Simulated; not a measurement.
# C₃H₉Al: single points with varied inputs, part 2 of 2

Gaussian basis; the settings change from run to run. The steps go on from the part before.

## (8) wB97/aug-cc-pVDZ

Set apart from the defaults: atoms shaken by 0.08 Å, a grid of angular degree 23.

File in.yaml:

```yaml
crystal:
  periodic: [false, false, false]
  atoms:
    - {symbol: C, position_ang: [-1.077443, 1.300186, -1.160167]}
    - {symbol: C, position_ang: [-0.342346, 0.401507, 0.207925]}
    - {symbol: C, position_ang: [0.504090, -0.607233, -0.056658]}
    - {symbol: Al, position_ang: [1.277855, -1.649323, 1.260256]}
    - {symbol: H, position_ang: [-1.473733, 0.573436, -1.648856]}
    - {symbol: H, position_ang: [-1.556909, 2.210518, -0.700196]}
    - {symbol: H, position_ang: [-0.048486, 1.888958, -1.587569]}
    - {symbol: H, position_ang: [-1.367286, 0.160117, 0.839161]}
    - {symbol: H, position_ang: [0.035028, 1.259764, 0.934231]}
    - {symbol: H, position_ang: [1.301522, -0.209408, -0.812151]}
    - {symbol: H, position_ang: [0.082449, -1.346810, -1.025171]}
    - {symbol: H, position_ang: [2.130317, -2.947544, 0.931403]}
    - {symbol: H, position_ang: [0.721967, -1.338632, 2.656101]}
basis:
  gaussian: {orbitals: aug-cc-pVDZ, final_grid: {core_spheres: 8, valence_spheres: 7, degree: 23}}
hamiltonian: {xc: {name: wB97}}
```

Launch:

```
$ dft run in.yaml --threads 4 --pin off --events-out ev --progress --plain --max-ram 10444MiB
```

Log:

```text
Functional definition: wB97
  name "wB97"
  cite "Chai & Head-Gordon, J. Chem. Phys. 128, 084106 (2008) doi:10.1063/1.2834918"
  cite "Becke, J. Chem. Phys. 107, 8554 (1997) doi:10.1063/1.475007"
  parameter omega = 0.4/bohr
  parameter cx1 = 1.13116
  parameter cx2 = -2.74915
  parameter cx3 = 12.0900
  parameter cx4 = -5.71642
  parameter css1 = -2.55352
  parameter css2 = 11.8926
  parameter css3 = -26.9452
  parameter css4 = 17.0927
  parameter cos1 = 3.99051
  parameter cos2 = -17.0066
  parameter cos3 = 1.07292
  parameter cos4 = 8.88211
  # The coefficients of nought are those of the uniform gas.
  exchange = spin_sum(e_x_unif_sr(omega)*poly(b97_u_x, 1, cx1, cx2, cx3, cx4)) + exact_x_lr(omega)
  correlation = spin_sum(e_c_pw_same_spin*poly(b97_u_same, 1, css1, css2, css3, css4))
      + integral(e_c_pw_opposite_spin*poly(b97_u_opposite, 1, cos1, cos2, cos3, cos4))
1612 factors; their error is unknown
972 factors; integrals over basis functions are off by at most 5.4e-6 eV
mean field evaluation 1: about -9844.1975 eV, gradient 4.8e1 eV
mean field evaluation 2: about -9846.5340 eV, gradient 3.8e1 eV
mean field evaluation 4: about -9850.2368 eV, gradient 2.1e0 eV
mean field evaluation 8: about -9850.2512 eV, gradient 6.1e-2 eV
mean field evaluation 16: about -9850.1950 eV, gradient 3.8e-5 eV
mean field -9850.19504948 eV, -361.9879913663 hartree, gradient 3.8e-5 eV, S^2 0.000000; 0 other end points of the search recorded, 0 dependent functions left out
reference -9850.19502242 eV, -361.9879903720 hartree; 20, 20 occupied and 157, 157 virtual orbitals, 1612 factors
Total energy: -9850.19502242 eV, -361.9879903720 hartree
```

It took 1.4 s on 4 threads of Intel Xeon Platinum 8488C, shared host.

## (9) revPBE0/6-31G*

Set apart from the defaults: unrestricted orbitals, atoms shaken by 0.15 Å, density fitting with def2-universal-jkfit, D4 dispersion.

File in.yaml:

```yaml
crystal:
  periodic: [false, false, false]
  atoms:
    - {symbol: C, position_ang: [-0.919889, 1.029154, -1.005851]}
    - {symbol: C, position_ang: [-0.343181, 0.307919, 0.237752]}
    - {symbol: C, position_ang: [0.546645, -0.542248, -0.052444]}
    - {symbol: Al, position_ang: [1.359303, -1.648475, 1.207845]}
    - {symbol: H, position_ang: [-1.580259, 0.855705, -1.777982]}
    - {symbol: H, position_ang: [-1.588265, 2.007443, -0.487618]}
    - {symbol: H, position_ang: [-0.151570, 1.746824, -1.602350]}
    - {symbol: H, position_ang: [-1.275347, -0.055400, 0.598614]}
    - {symbol: H, position_ang: [0.003067, 1.251525, 0.839935]}
    - {symbol: H, position_ang: [1.250551, -0.174183, -0.842427]}
    - {symbol: H, position_ang: [0.086084, -1.274722, -0.842949]}
    - {symbol: H, position_ang: [2.108780, -2.883623, 0.937819]}
    - {symbol: H, position_ang: [0.537398, -1.485958, 2.696740]}
basis:
  gaussian: {orbitals: "6-31G*", fitting: {mean_field: def2-universal-jkfit}}
magnetization: {spin_polarized: true, initial_magnetization: 0}
hamiltonian: {xc: {name: revPBE0}, dispersion: d4}
```

Same command.

Log:

```text
Functional definition: revPBE0
  name "revPBE0"
  cite "Zhang & Yang, Phys. Rev. Lett. 80, 890 (1998) doi:10.1103/PhysRevLett.80.890"
  cite "Adamo & Barone, J. Chem. Phys. 110, 6158 (1999) doi:10.1063/1.478522"
  cite "Perdew, Burke & Ernzerhof, Phys. Rev. Lett. 77, 3865 (1996) doi:10.1103/PhysRevLett.77.3865"
  parameter a = 0.25
  parameter kappa = 1.245
  parameter beta = 0.06672455060314922
  exchange = (1 - a)*pbe_x(kappa = kappa, mu = beta*pi^2/3) + a*exact_x
  correlation = pbe_c(beta = beta)
515 factors; integrals over basis functions are off by at most 1.1e-1 eV
mean field evaluation 1: about -9839.6647 eV, gradient 4.0e1 eV
mean field evaluation 2: about -9832.1549 eV, gradient 5.4e1 eV
mean field evaluation 4: about -9847.4876 eV, gradient 1.0e0 eV
mean field evaluation 8: about -9847.4931 eV, gradient 1.5e-2 eV
mean field -9847.49305236 eV, -361.8886948036 hartree, gradient 4.6e-5 eV, S^2 0.000000; 0 other end points of the search recorded, 0 dependent functions left out
reference -9847.49309324 eV, -361.8886963060 hartree; 20, 20 occupied and 62, 62 virtual orbitals, 515 factors
Total energy: -9848.02482537 eV, -361.9082371014 hartree
```

Wall time 0.8 s (4 threads of Intel Xeon Platinum 8488C, shared host).

⟨S²⟩ 0.000.

## (10) RPBE/cc-pVTZ-DK

Options: atoms shaken by 0.15 Å, D3(BJ) with three-body dispersion.

File in.yaml:

```yaml
crystal:
  periodic: [false, false, false]
  atoms:
    - {symbol: C, position_ang: [-1.291868, 1.511542, -0.862813]}
    - {symbol: C, position_ang: [-0.461040, 0.430266, -0.043571]}
    - {symbol: C, position_ang: [0.403938, -0.657987, -0.305582]}
    - {symbol: Al, position_ang: [1.096609, -1.631016, 1.239135]}
    - {symbol: H, position_ang: [-1.303967, 0.897672, -1.887781]}
    - {symbol: H, position_ang: [-1.886492, 2.213100, -0.718788]}
    - {symbol: H, position_ang: [0.074114, 1.809516, -1.423073]}
    - {symbol: H, position_ang: [-1.178794, -0.061099, 0.795230]}
    - {symbol: H, position_ang: [-0.164851, 1.204346, 0.966279]}
    - {symbol: H, position_ang: [1.620200, -0.270563, -0.792098]}
    - {symbol: H, position_ang: [-0.078987, -1.165273, -1.049426]}
    - {symbol: H, position_ang: [2.086588, -2.855724, 0.843457]}
    - {symbol: H, position_ang: [0.752918, -1.466577, 2.948623]}
basis:
  gaussian: {orbitals: cc-pVTZ-DK}
hamiltonian: {xc: {name: RPBE}, dispersion: d3bjatm}
output: {forces: true}
```

Launched as before.

Log:

```text
Functional definition: RPBE
  name "RPBE"
  cite "Hammer, Hansen & Nørskov, Phys. Rev. B 59, 7413 (1999) doi:10.1103/PhysRevB.59.7413"
  cite "Perdew, Burke & Ernzerhof, Phys. Rev. Lett. 77, 3865 (1996) doi:10.1103/PhysRevLett.77.3865"
  parameter kappa = 0.804
  parameter beta = 0.06672455060314922
  exchange = rpbe_x(kappa = kappa, mu = beta*pi^2/3)
  correlation = pbe_c(beta = beta)
1305 factors; their error is unknown
mean field evaluation 1: about -9846.4302 eV, gradient 8.0e1 eV
mean field evaluation 2: about -9750.6673 eV, gradient 1.7e2 eV
mean field evaluation 4: about -9862.2856 eV, gradient 1.7e1 eV
mean field evaluation 8: about -9862.9480 eV, gradient 1.2e-1 eV
mean field evaluation 16: about -9862.9214 eV, gradient 1.0e-2 eV
mean field -9862.92135418 eV, -362.4556744378 hartree, gradient 2.8e-5 eV, S^2 0.000000; 0 other end points of the search recorded, 0 dependent functions left out
the calculation of the forces begins
reference -9862.92140712 eV, -362.4556763836 hartree; 20, 20 occupied and 230, 230 virtual orbitals, 1305 factors
Total energy: -9864.21057528 eV, -362.5030524394 hartree
Relativity: scalar
Atom 0 at    -1.291868     1.511542    -0.862813 Å, force    12.386595   -10.637565    -6.914699 eV/Å
Atom 1 at    -0.461040     0.430266    -0.043571 Å, force    -5.033545     5.260935     8.982894 eV/Å
Atom 2 at     0.403938    -0.657987    -0.305582 Å, force     5.125319     1.501764    -0.412167 eV/Å
Atom 3 at     1.096609    -1.631016     1.239135 Å, force    -0.018381    -0.622457     1.022802 eV/Å
Atom 4 at    -1.303967     0.897672    -1.887781 Å, force    -1.602133     1.434114     1.484772 eV/Å
Atom 5 at    -1.886492     2.213100    -0.718788 Å, force    -5.156081     6.348833     2.037224 eV/Å
Atom 6 at     0.074114     1.809516    -1.423073 Å, force    -3.154898     0.872909     1.050813 eV/Å
Atom 7 at    -1.178794    -0.061099     0.795230 Å, force     0.116545     0.432730    -1.827502 eV/Å
Atom 8 at    -0.164851     1.204346     0.966279 Å, force     0.511971    -1.796053    -2.312916 eV/Å
Atom 9 at     1.620200    -0.270563    -0.792098 Å, force    -2.635451    -0.807977     0.626439 eV/Å
Atom 10 at    -0.078987    -1.165273    -1.049426 Å, force    -0.635480    -2.348205    -2.440626 eV/Å
Atom 11 at     2.086588    -2.855724     0.843457 Å, force    -0.071306     0.214481     0.093798 eV/Å
Atom 12 at     0.752918    -1.466577     2.948623 Å, force     0.166846     0.146491    -1.390832 eV/Å
Dipole moment:    -0.163158     0.077475    -0.071219 e Å
```

It took 1.8 s on 4 threads of Intel Xeon Platinum 8488C, shared host.

Largest force 17.731 eV/Å, dipole 0.93 D.

## (11) The runs in one table

```tsv
level	charge	multiplicity	geometry	functions	energy (eV)	time
CCSD/aug-cc-pVDZ	1	2	relaxed	177	-9822.947	34 s
BHLYP/def2-SVP	0	1	relaxed	105	-9847.865	0.5 s
PBE0/def2-TZVP	0	1	shaken	184	-9845.212	1.7 s
revPBE/def2-mTZVP	1	2	shaken	106	-9840.114	3 s
LC-wPBE/6-31G	1	2	relaxed	58	-9838.623	1.1 s
r2SCAN50/aug-cc-pVDZ	0	1	scaled	177	-9850.747	2.2 s
wB97/aug-cc-pVDZ	0	1	shaken	177	-9850.195	1.4 s
revPBE0/6-31G*	0	1	shaken	82	-9848.025	0.8 s
RPBE/cc-pVTZ-DK	0	1	shaken	250	-9864.211	1.8 s
```

## (12) Results

This closing draws on all 2 parts.

```
quantity                   value
    runs                       9
quickest   BHLYP/def2-SVP, 0.5 s
 slowest  CCSD/aug-cc-pVDZ, 34 s
```

In words: The runs differ in state or geometry as well as level, so their energies can't be set against each other. Run time spans a factor of 68, from BHLYP/def2-SVP to CCSD/aug-cc-pVDZ. The jobs differ in tasks and options as well as level. At the PBE0-D4/def2-TZVP geometry and in the same state, the sound runs without point charges leave forces up to 0.19 eV/Å (BHLYP/def2-SVP), against 17.7 eV/Å where the atoms were moved.
